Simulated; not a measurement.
# TaH₃ (quintet): PBE, BLYP, r2SCAN, B97M-V, PBE0, B3LYP over vertical spin and charge gaps, def2-QZVPP

How well do these functionals follow the top wave-function level for TaH₃ (quintet) over vertical spin and charge gaps?

Computed with an electronic-structure code, Gaussian basis. Level: def2-QZVPP, all electrons in the functionals.

Plan: PBE, BLYP, r2SCAN, B97M-V, PBE0, B3LYP, at charge 0, quintet; charge 0, triplet; charge 0, septet; charge 1, quartet; charge 1, sextet.

**1. The geometry**

The geometry is a PBE0/def2-TZVP stationary point (not a proven minimum). No spin-orbit coupling is included. Elements past krypton take def2 core potentials.

4 atoms, charge 0, spin multiplicity 5.

Atoms are counted from 1 here; the program's logs count them from 0.

Bond lengths: Ta1–H2 2.075 Å, Ta1–H3 2.075 Å, Ta1–H4 1.813 Å, H2–H3 0.801 Å. Angles: H2–Ta1–H3 22.3°, H2–Ta1–H4 168.9°, H3–Ta1–H4 168.9°, Ta1–H2–H3 78.9°, Ta1–H3–H2 78.9°.

No dispersion term is added; B97M-V holds VV10 nonlocal correlation. B3LYP takes the VWN-RPA correlation.

The geometry shown and the zero of energy belong to the point charge 0, quintet. The yardstick, UCCSD(T), and other wave-function levels (R restricted, U unrestricted, valence and pair active spaces) come from earlier runs.

**2. PBE, charge 0, quintet**

File in.yaml:

```yaml
crystal:
  periodic: [false, false, false]
  atoms:
    - {symbol: Ta, position_ang: [0.000000, 0.000000, 0.012372]}
    - {symbol: H, position_ang: [0.000000, -0.400716, -2.023105]}
    - {symbol: H, position_ang: [0.000000, 0.400716, -2.023105]}
    - {symbol: H, position_ang: [0.000000, 0.000000, 1.825162]}
basis:
  gaussian: {orbitals: "def2-QZVPP.json"}
magnetization: {spin_polarized: true, initial_magnetization: 4}
hamiltonian: {xc: {name: PBE}}
output: {orbitals: {seedname: orbitals}}
```

Command:

```bash
> dft run in.yaml --threads 2 --pin off --events-out ev --progress --plain --max-ram 24576MiB --backend cuda --devices 0, --max-vram 18GiB
```

Standard output, shortened:

```text
Functional definition: PBE
  name "PBE"
  cite "Perdew, Burke & Ernzerhof, Phys. Rev. Lett. 77, 3865 (1996) doi:10.1103/PhysRevLett.77.3865"
  parent pbe
[...]
588 factors; their error is unknown
[...]
mean field -1595.75095572 eV, -58.6427659839 hartree, gradient 1.6e-6 eV, S^2 6.007292; 17 other end points of the search recorded, 0 dependent functions left out
reference -1595.75100716 eV, -58.6427678742 hartree; 10, 6 occupied and 161, 165 virtual orbitals, 588 factors
Total energy: -1595.75100716 eV, -58.6427678742 hartree
```

Wall time 22 s (1 × H100 (card shared with other runs) with 2 threads of AMD EPYC 7R13, shared host); peak host memory 0.81 GiB.

From the report: ⟨S²⟩ of the determinant 6.007 (pure quintet: 6.00).

**3. PBE, charge 0, triplet**

in.yaml: that of step 2 with these lines changed.

```diff
@@ -9,3 +9,3 @@
   gaussian: {orbitals: "def2-QZVPP.json"}
-magnetization: {spin_polarized: true, initial_magnetization: 4}
+magnetization: {spin_polarized: true, initial_magnetization: 2}
 hamiltonian: {xc: {name: PBE}}
```

Launched as before.

Standard output, shortened:

```text
Functional definition: PBE
  name "PBE"
  cite "Perdew, Burke & Ernzerhof, Phys. Rev. Lett. 77, 3865 (1996) doi:10.1103/PhysRevLett.77.3865"
  parent pbe
[...]
588 factors; their error is unknown
[...]
mean field -1595.42507298 eV, -58.6307900141 hartree, gradient 8.5e-6 eV, S^2 2.703954; 15 other end points of the search recorded, 0 dependent functions left out
reference -1595.42512000 eV, -58.6307917420 hartree; 9, 7 occupied and 162, 164 virtual orbitals, 588 factors
Total energy: -1595.42512000 eV, -58.6307917420 hartree
```

Wall time 35 s (1 × H100 (card shared with other runs) with 2 threads of AMD EPYC 7R13, shared host); peak host memory 0.82 GiB.

From the report: ⟨S²⟩ of the determinant 2.704 (pure triplet: 2.00). The determinant of PBE (⟨S²⟩ 2.70) is far from a pure spin state, so its energy mixes those of several spin states; that is harmless only where they are near-degenerate.

From charge 0, quintet: +7.5 kcal/mol.

**4. PBE, charge 0, septet**

in.yaml: that of step 3 with these lines changed.

```diff
@@ -9,3 +9,3 @@
   gaussian: {orbitals: "def2-QZVPP.json"}
-magnetization: {spin_polarized: true, initial_magnetization: 2}
+magnetization: {spin_polarized: true, initial_magnetization: 6}
 hamiltonian: {xc: {name: PBE}}
```

Launched as before.

Standard output, shortened:

```text
Functional definition: PBE
  name "PBE"
  cite "Perdew, Burke & Ernzerhof, Phys. Rev. Lett. 77, 3865 (1996) doi:10.1103/PhysRevLett.77.3865"
  parent pbe
[...]
588 factors; their error is unknown
[...]
mean field -1592.44153200 eV, -58.5211469055 hartree, gradient 2.5e-5 eV, S^2 12.001703; 13 other end points of the search recorded, 0 dependent functions left out
reference -1592.44159342 eV, -58.5211491625 hartree; 11, 5 occupied and 160, 166 virtual orbitals, 588 factors
Total energy: -1592.44159342 eV, -58.5211491625 hartree
```

Wall time 27 s (1 × H100 (card shared with other runs) with 2 threads of AMD EPYC 7R13, shared host); peak host memory 0.79 GiB.

From the report: ⟨S²⟩ of the determinant 12.002 (pure septet: 12.00).

From charge 0, quintet: +76.3 kcal/mol.

**5. PBE, charge 1, quartet**

in.yaml: that of step 4 with these lines changed.

```diff
@@ -9,3 +9,4 @@
   gaussian: {orbitals: "def2-QZVPP.json"}
-magnetization: {spin_polarized: true, initial_magnetization: 6}
+total_charge: 1
+magnetization: {spin_polarized: true, initial_magnetization: 3}
 hamiltonian: {xc: {name: PBE}}
```

The command is unchanged.

Standard output, shortened:

```text
Functional definition: PBE
  name "PBE"
  cite "Perdew, Burke & Ernzerhof, Phys. Rev. Lett. 77, 3865 (1996) doi:10.1103/PhysRevLett.77.3865"
  parent pbe
[...]
588 factors; their error is unknown
[...]
mean field -1588.20991065 eV, -58.3656376889 hartree, gradient 8.1e-6 eV, S^2 3.759341; 9 other end points of the search recorded, 0 dependent functions left out
reference -1588.20995371 eV, -58.3656392714 hartree; 9, 6 occupied and 162, 165 virtual orbitals, 588 factors
Total energy: -1588.20995371 eV, -58.3656392714 hartree
```

Run time: 14 s. Hardware: 1 × H100 (card shared with other runs) with 2 threads of AMD EPYC 7R13, shared host; peak host memory 0.81 GiB.

From the report: ⟨S²⟩ of the determinant 3.759 (pure quartet: 3.75).

From charge 0, quintet: +173.9 kcal/mol.

**6. PBE, charge 1, sextet**

in.yaml: that of step 5 with these lines changed.

```diff
@@ -10,3 +10,3 @@
 total_charge: 1
-magnetization: {spin_polarized: true, initial_magnetization: 3}
+magnetization: {spin_polarized: true, initial_magnetization: 5}
 hamiltonian: {xc: {name: PBE}}
```

Same command.

Standard output, shortened:

```text
Functional definition: PBE
  name "PBE"
  cite "Perdew, Burke & Ernzerhof, Phys. Rev. Lett. 77, 3865 (1996) doi:10.1103/PhysRevLett.77.3865"
  parent pbe
[...]
588 factors; their error is unknown
[...]
mean field -1586.18605335 eV, -58.2912623051 hartree, gradient 8.4e-7 eV, S^2 8.751722; 14 other end points of the search recorded, 0 dependent functions left out
reference -1586.18610039 eV, -58.2912640337 hartree; 10, 5 occupied and 161, 166 virtual orbitals, 588 factors
Total energy: -1586.18610039 eV, -58.2912640337 hartree
```

Wall time 11 s (1 × H100 (card shared with other runs) with 2 threads of AMD EPYC 7R13, shared host); peak host memory 0.8 GiB.

From the report: ⟨S²⟩ of the determinant 8.752 (pure sextet: 8.75).

From charge 0, quintet: +220.6 kcal/mol.

**7. BLYP, charge 0, quintet**

in.yaml: that of step 6 with these lines changed.

```diff
@@ -9,5 +9,3 @@
   gaussian: {orbitals: "def2-QZVPP.json"}
-total_charge: 1
-magnetization: {spin_polarized: true, initial_magnetization: 5}
-hamiltonian: {xc: {name: PBE}}
-output: {orbitals: {seedname: orbitals}}
+magnetization: {spin_polarized: true, initial_magnetization: 4}
+hamiltonian: {xc: {name: BLYP}}
```

Launched as before.

Standard output, shortened:

```text
Functional definition: BLYP
  name "BLYP"
  cite "Becke, Phys. Rev. A 38, 3098 (1988) doi:10.1103/PhysRevA.38.3098"
  cite "Lee, Yang & Parr, Phys. Rev. B 37, 785 (1988) doi:10.1103/PhysRevB.37.785"
[...]
588 factors; their error is unknown
[...]
mean field -1594.42763875 eV, -58.5941349821 hartree, gradient 2.5e-6 eV, S^2 6.004432; 16 other end points of the search recorded, 0 dependent functions left out
reference -1594.42793988 eV, -58.5941460486 hartree; 10, 6 occupied and 161, 165 virtual orbitals, 588 factors
Total energy: -1594.42793988 eV, -58.5941460486 hartree
```

Run time: 11 s. Hardware: 1 × H100 (card shared with other runs) with 2 threads of AMD EPYC 7R13, shared host; peak host memory 0.81 GiB.

From the report: ⟨S²⟩ of the determinant 6.004 (pure quintet: 6.00).

**8. BLYP, charge 0, triplet**

in.yaml: that of step 7 with these lines changed.

```diff
@@ -9,3 +9,3 @@
   gaussian: {orbitals: "def2-QZVPP.json"}
-magnetization: {spin_polarized: true, initial_magnetization: 4}
+magnetization: {spin_polarized: true, initial_magnetization: 2}
 hamiltonian: {xc: {name: BLYP}}
```

Same command.

Standard output, shortened:

```text
Functional definition: BLYP
  name "BLYP"
  cite "Becke, Phys. Rev. A 38, 3098 (1988) doi:10.1103/PhysRevA.38.3098"
  cite "Lee, Yang & Parr, Phys. Rev. B 37, 785 (1988) doi:10.1103/PhysRevB.37.785"
[...]
588 factors; their error is unknown
[...]
mean field -1594.34047490 eV, -58.5909317699 hartree, gradient 5.0e-6 eV, S^2 2.440871; 16 other end points of the search recorded, 0 dependent functions left out
reference -1594.34077226 eV, -58.5909426974 hartree; 9, 7 occupied and 162, 164 virtual orbitals, 588 factors
Total energy: -1594.34077226 eV, -58.5909426974 hartree
```

Wall time 51 s (1 × H100 (card shared with other runs) with 2 threads of AMD EPYC 7R13, shared host); peak host memory 0.81 GiB.

From the report: ⟨S²⟩ of the determinant 2.441 (pure triplet: 2.00).

From charge 0, quintet: +2.0 kcal/mol.

**9. BLYP, charge 0, septet**

in.yaml: that of step 8 with these lines changed.

```diff
@@ -9,3 +9,3 @@
   gaussian: {orbitals: "def2-QZVPP.json"}
-magnetization: {spin_polarized: true, initial_magnetization: 2}
+magnetization: {spin_polarized: true, initial_magnetization: 6}
 hamiltonian: {xc: {name: BLYP}}
```

Same command.

Standard output, shortened:

```text
Functional definition: BLYP
  name "BLYP"
  cite "Becke, Phys. Rev. A 38, 3098 (1988) doi:10.1103/PhysRevA.38.3098"
  cite "Lee, Yang & Parr, Phys. Rev. B 37, 785 (1988) doi:10.1103/PhysRevB.37.785"
[...]
588 factors; their error is unknown
[...]
mean field -1590.69583507 eV, -58.4569937265 hartree, gradient 2.5e-5 eV, S^2 12.000778; 13 other end points of the search recorded, 0 dependent functions left out
reference -1590.69615203 eV, -58.4570053747 hartree; 11, 5 occupied and 160, 166 virtual orbitals, 588 factors
Total energy: -1590.69615203 eV, -58.4570053747 hartree
```

Run time: 25 s. Hardware: 1 × H100 (card shared with other runs) with 2 threads of AMD EPYC 7R13, shared host; peak host memory 0.79 GiB.

From the report: ⟨S²⟩ of the determinant 12.001 (pure septet: 12.00).

From charge 0, quintet: +86.1 kcal/mol.

**10. BLYP, charge 1, quartet**

in.yaml: that of step 9 with these lines changed.

```diff
@@ -9,3 +9,4 @@
   gaussian: {orbitals: "def2-QZVPP.json"}
-magnetization: {spin_polarized: true, initial_magnetization: 6}
+total_charge: 1
+magnetization: {spin_polarized: true, initial_magnetization: 3}
 hamiltonian: {xc: {name: BLYP}}
```

The command is unchanged.

Standard output, shortened:

```text
Functional definition: BLYP
  name "BLYP"
  cite "Becke, Phys. Rev. A 38, 3098 (1988) doi:10.1103/PhysRevA.38.3098"
  cite "Lee, Yang & Parr, Phys. Rev. B 37, 785 (1988) doi:10.1103/PhysRevB.37.785"
[...]
588 factors; their error is unknown
[...]
mean field -1587.16753573 eV, -58.3273311173 hartree, gradient 3.0e-6 eV, S^2 3.756494; 12 other end points of the search recorded, 0 dependent functions left out
reference -1587.16782320 eV, -58.3273416815 hartree; 9, 6 occupied and 162, 165 virtual orbitals, 588 factors
Total energy: -1587.16782320 eV, -58.3273416815 hartree
```

It took 12 s on 1 × H100 (card shared with other runs) with 2 threads of AMD EPYC 7R13, shared host; peak host memory 0.8 GiB.

From the report: ⟨S²⟩ of the determinant 3.756 (pure quartet: 3.75).

From charge 0, quintet: +167.4 kcal/mol.

**11. BLYP, charge 1, sextet**

in.yaml: that of step 10 with these lines changed.

```diff
@@ -10,3 +10,3 @@
 total_charge: 1
-magnetization: {spin_polarized: true, initial_magnetization: 3}
+magnetization: {spin_polarized: true, initial_magnetization: 5}
 hamiltonian: {xc: {name: BLYP}}
```

Launched as before.

Standard output, shortened:

```text
Functional definition: BLYP
  name "BLYP"
  cite "Becke, Phys. Rev. A 38, 3098 (1988) doi:10.1103/PhysRevA.38.3098"
  cite "Lee, Yang & Parr, Phys. Rev. B 37, 785 (1988) doi:10.1103/PhysRevB.37.785"
[...]
588 factors; their error is unknown
[...]
mean field -1584.76135369 eV, -58.2389055582 hartree, gradient 5.6e-7 eV, S^2 8.750847; 14 other end points of the search recorded, 0 dependent functions left out
reference -1584.76163688 eV, -58.2389159654 hartree; 10, 5 occupied and 161, 166 virtual orbitals, 588 factors
Total energy: -1584.76163688 eV, -58.2389159654 hartree
```

Run time: 8 s. Hardware: 1 × H100 (card shared with other runs) with 2 threads of AMD EPYC 7R13, shared host; peak host memory 0.81 GiB.

From the report: ⟨S²⟩ of the determinant 8.751 (pure sextet: 8.75).

From charge 0, quintet: +222.9 kcal/mol.

**12. r2SCAN, charge 0, quintet**

in.yaml: that of step 11 with these lines changed.

```diff
@@ -9,4 +9,3 @@
   gaussian: {orbitals: "def2-QZVPP.json"}
-total_charge: 1
-magnetization: {spin_polarized: true, initial_magnetization: 5}
-hamiltonian: {xc: {name: BLYP}}
+magnetization: {spin_polarized: true, initial_magnetization: 4}
+hamiltonian: {xc: {name: r2SCAN}}
```

The command is unchanged.

Standard output, shortened:

```text
Functional definition: r2SCAN
  name "r2SCAN"
  cite "Furness, Kaplan, Ning, Perdew & Sun, J. Phys. Chem. Lett. 11, 8208 (2020) doi:10.1021/acs.jpclett.0c02405"
  cite "Furness, Kaplan, Ning, Perdew & Sun, J. Phys. Chem. Lett. 11, 9248 (2020) doi:10.1021/acs.jpclett.0c03077"
  parent r2scan
[...]
588 factors; their error is unknown
[...]
mean field -1596.11818683 eV, -58.6562614783 hartree, gradient 5.7e-6 eV, S^2 6.012502; 15 other end points of the search recorded, 0 dependent functions left out
reference -1596.11820997 eV, -58.6562623284 hartree; 10, 6 occupied and 161, 165 virtual orbitals, 588 factors
Total energy: -1596.11820997 eV, -58.6562623284 hartree
```

It took 12 s on 1 × H100 (card shared with other runs) with 2 threads of AMD EPYC 7R13, shared host; peak host memory 0.85 GiB.

From the report: ⟨S²⟩ of the determinant 6.013 (pure quintet: 6.00).

**13. r2SCAN, charge 0, triplet**

in.yaml: that of step 12 with these lines changed.

```diff
@@ -9,3 +9,3 @@
   gaussian: {orbitals: "def2-QZVPP.json"}
-magnetization: {spin_polarized: true, initial_magnetization: 4}
+magnetization: {spin_polarized: true, initial_magnetization: 2}
 hamiltonian: {xc: {name: r2SCAN}}
```

Same command.

Standard output, shortened:

```text
Functional definition: r2SCAN
  name "r2SCAN"
  cite "Furness, Kaplan, Ning, Perdew & Sun, J. Phys. Chem. Lett. 11, 8208 (2020) doi:10.1021/acs.jpclett.0c02405"
  cite "Furness, Kaplan, Ning, Perdew & Sun, J. Phys. Chem. Lett. 11, 9248 (2020) doi:10.1021/acs.jpclett.0c03077"
  parent r2scan
[...]
588 factors; their error is unknown
[...]
mean field -1595.71281163 eV, -58.6413642143 hartree, gradient 6.1e-6 eV, S^2 2.828397; 12 other end points of the search recorded, 0 dependent functions left out
reference -1595.71283558 eV, -58.6413650946 hartree; 9, 7 occupied and 162, 164 virtual orbitals, 588 factors
Total energy: -1595.71283558 eV, -58.6413650946 hartree
```

It took 38 s on 1 × H100 (card shared with other runs) with 2 threads of AMD EPYC 7R13, shared host; peak host memory 0.85 GiB.

From the report: ⟨S²⟩ of the determinant 2.828 (pure triplet: 2.00). The determinant of r2SCAN (⟨S²⟩ 2.83) is far from a pure spin state, so its energy mixes those of several spin states; that is harmless only where they are near-degenerate.

From charge 0, quintet: +9.3 kcal/mol.

**14. r2SCAN, charge 0, septet**

in.yaml: that of step 13 with these lines changed.

```diff
@@ -9,3 +9,3 @@
   gaussian: {orbitals: "def2-QZVPP.json"}
-magnetization: {spin_polarized: true, initial_magnetization: 2}
+magnetization: {spin_polarized: true, initial_magnetization: 6}
 hamiltonian: {xc: {name: r2SCAN}}
```

Same command.

Standard output, shortened:

```text
Functional definition: r2SCAN
  name "r2SCAN"
  cite "Furness, Kaplan, Ning, Perdew & Sun, J. Phys. Chem. Lett. 11, 8208 (2020) doi:10.1021/acs.jpclett.0c02405"
  cite "Furness, Kaplan, Ning, Perdew & Sun, J. Phys. Chem. Lett. 11, 9248 (2020) doi:10.1021/acs.jpclett.0c03077"
  parent r2scan
[...]
588 factors; their error is unknown
[...]
mean field -1592.85027676 eV, -58.5361679982 hartree, gradient 2.4e-5 eV, S^2 12.003613; 13 other end points of the search recorded, 0 dependent functions left out
reference -1592.85030177 eV, -58.5361689173 hartree; 11, 5 occupied and 160, 166 virtual orbitals, 588 factors
Total energy: -1592.85030177 eV, -58.5361689173 hartree
```

It took 18 s on 1 × H100 (card shared with other runs) with 2 threads of AMD EPYC 7R13, shared host; peak host memory 0.84 GiB.

From the report: ⟨S²⟩ of the determinant 12.004 (pure septet: 12.00).

From charge 0, quintet: +75.4 kcal/mol.

**15. r2SCAN, charge 1, quartet**

in.yaml: that of step 14 with these lines changed.

```diff
@@ -9,3 +9,4 @@
   gaussian: {orbitals: "def2-QZVPP.json"}
-magnetization: {spin_polarized: true, initial_magnetization: 6}
+total_charge: 1
+magnetization: {spin_polarized: true, initial_magnetization: 3}
 hamiltonian: {xc: {name: r2SCAN}}
```

Same command.

Standard output, shortened:

```text
Functional definition: r2SCAN
  name "r2SCAN"
  cite "Furness, Kaplan, Ning, Perdew & Sun, J. Phys. Chem. Lett. 11, 8208 (2020) doi:10.1021/acs.jpclett.0c02405"
  cite "Furness, Kaplan, Ning, Perdew & Sun, J. Phys. Chem. Lett. 11, 9248 (2020) doi:10.1021/acs.jpclett.0c03077"
  parent r2scan
[...]
588 factors; their error is unknown
[...]
mean field -1588.63996913 eV, -58.3814420468 hartree, gradient 9.5e-6 eV, S^2 3.772506; 10 other end points of the search recorded, 0 dependent functions left out
reference -1588.63998396 eV, -58.3814425916 hartree; 9, 6 occupied and 162, 165 virtual orbitals, 588 factors
Total energy: -1588.63998396 eV, -58.3814425916 hartree
```

It took 17 s on 1 × H100 (card shared with other runs) with 2 threads of AMD EPYC 7R13, shared host; peak host memory 0.84 GiB.

From the report: ⟨S²⟩ of the determinant 3.773 (pure quartet: 3.75).

From charge 0, quintet: +172.5 kcal/mol.

**16. r2SCAN, charge 1, sextet**

in.yaml: that of step 15 with these lines changed.

```diff
@@ -10,3 +10,3 @@
 total_charge: 1
-magnetization: {spin_polarized: true, initial_magnetization: 3}
+magnetization: {spin_polarized: true, initial_magnetization: 5}
 hamiltonian: {xc: {name: r2SCAN}}
```

Launched as before.

Standard output, shortened:

```text
Functional definition: r2SCAN
  name "r2SCAN"
  cite "Furness, Kaplan, Ning, Perdew & Sun, J. Phys. Chem. Lett. 11, 8208 (2020) doi:10.1021/acs.jpclett.0c02405"
  cite "Furness, Kaplan, Ning, Perdew & Sun, J. Phys. Chem. Lett. 11, 9248 (2020) doi:10.1021/acs.jpclett.0c03077"
  parent r2scan
[...]
588 factors; their error is unknown
[...]
mean field -1586.66071490 eV, -58.3087057952 hartree, gradient 1.8e-6 eV, S^2 8.753511; 16 other end points of the search recorded, 0 dependent functions left out
reference -1586.66073006 eV, -58.3087063524 hartree; 10, 5 occupied and 161, 166 virtual orbitals, 588 factors
Total energy: -1586.66073006 eV, -58.3087063524 hartree
```

It took 13 s on 1 × H100 (card shared with other runs) with 2 threads of AMD EPYC 7R13, shared host; peak host memory 0.85 GiB.

From the report: ⟨S²⟩ of the determinant 8.754 (pure sextet: 8.75).

From charge 0, quintet: +218.1 kcal/mol.

**17. B97M-V, charge 0, quintet**

in.yaml: that of step 16 with these lines changed.

```diff
@@ -9,4 +9,3 @@
   gaussian: {orbitals: "def2-QZVPP.json"}
-total_charge: 1
-magnetization: {spin_polarized: true, initial_magnetization: 5}
-hamiltonian: {xc: {name: r2SCAN}}
+magnetization: {spin_polarized: true, initial_magnetization: 4}
+hamiltonian: {xc: {name: B97M-V}}
```

Same command.

Standard output, shortened:

```text
Functional definition: B97M-V
  name "B97M-V"
  cite "Mardirossian & Head-Gordon, J. Chem. Phys. 142, 074111 (2015) doi:10.1063/1.4907719"
  cite "Becke, J. Chem. Phys. 107, 8554 (1997) doi:10.1063/1.475007"
  cite "Vydrov & Van Voorhis, J. Chem. Phys. 133, 244103 (2010) doi:10.1063/1.3521275"
  # Of w^i u^j: cxij and so on, Table III.
[...]
  gx(w, u) = cx00 + cx01*u + cx02*u^2 + (cx10 + cx11*u)*w
[...]
  gos(w, u) = cos00 + cos01*u + cos03*u^3 + cos10*w + cos32*w^3*u^2
[...]
      + integral(e_c_pw_mod_opposite_spin*gos(b97_w_opposite, b97_u_opposite)) + vv10(b, c)
588 factors; their error is unknown
[...]
mean field -1595.38848203 eV, -58.6294453216 hartree, gradient 5.1e-6 eV, S^2 6.007891; 16 other end points of the search recorded, 0 dependent functions left out
reference -1595.38855817 eV, -58.6294481194 hartree; 10, 6 occupied and 161, 165 virtual orbitals, 588 factors
Total energy: -1595.38855817 eV, -58.6294481194 hartree
```

Wall time 21 s (1 × H100 (card shared with other runs) with 2 threads of AMD EPYC 7R13, shared host); peak host memory 0.94 GiB.

From the report: ⟨S²⟩ of the determinant 6.008 (pure quintet: 6.00).

**18. B97M-V, charge 0, triplet**

in.yaml: that of step 17 with these lines changed.

```diff
@@ -9,3 +9,3 @@
   gaussian: {orbitals: "def2-QZVPP.json"}
-magnetization: {spin_polarized: true, initial_magnetization: 4}
+magnetization: {spin_polarized: true, initial_magnetization: 2}
 hamiltonian: {xc: {name: B97M-V}}
```

Launched as before.

Standard output, shortened:

```text
Functional definition: B97M-V
  name "B97M-V"
  cite "Mardirossian & Head-Gordon, J. Chem. Phys. 142, 074111 (2015) doi:10.1063/1.4907719"
  cite "Becke, J. Chem. Phys. 107, 8554 (1997) doi:10.1063/1.475007"
  cite "Vydrov & Van Voorhis, J. Chem. Phys. 133, 244103 (2010) doi:10.1063/1.3521275"
  # Of w^i u^j: cxij and so on, Table III.
[...]
  gx(w, u) = cx00 + cx01*u + cx02*u^2 + (cx10 + cx11*u)*w
[...]
  gos(w, u) = cos00 + cos01*u + cos03*u^3 + cos10*w + cos32*w^3*u^2
[...]
      + integral(e_c_pw_mod_opposite_spin*gos(b97_w_opposite, b97_u_opposite)) + vv10(b, c)
588 factors; their error is unknown
[...]
mean field -1594.93152471 eV, -58.6126524498 hartree, gradient 6.2e-6 eV, S^2 2.427041; 7 other end points of the search recorded, 0 dependent functions left out
reference -1594.93159433 eV, -58.6126550083 hartree; 9, 7 occupied and 162, 164 virtual orbitals, 588 factors
Total energy: -1594.93159433 eV, -58.6126550083 hartree
```

Wall time 43 s (1 × H100 (card shared with other runs) with 2 threads of AMD EPYC 7R13, shared host); peak host memory 0.92 GiB.

From the report: ⟨S²⟩ of the determinant 2.427 (pure triplet: 2.00).

From charge 0, quintet: +10.5 kcal/mol.

(Part 1 of 2 ends here.)
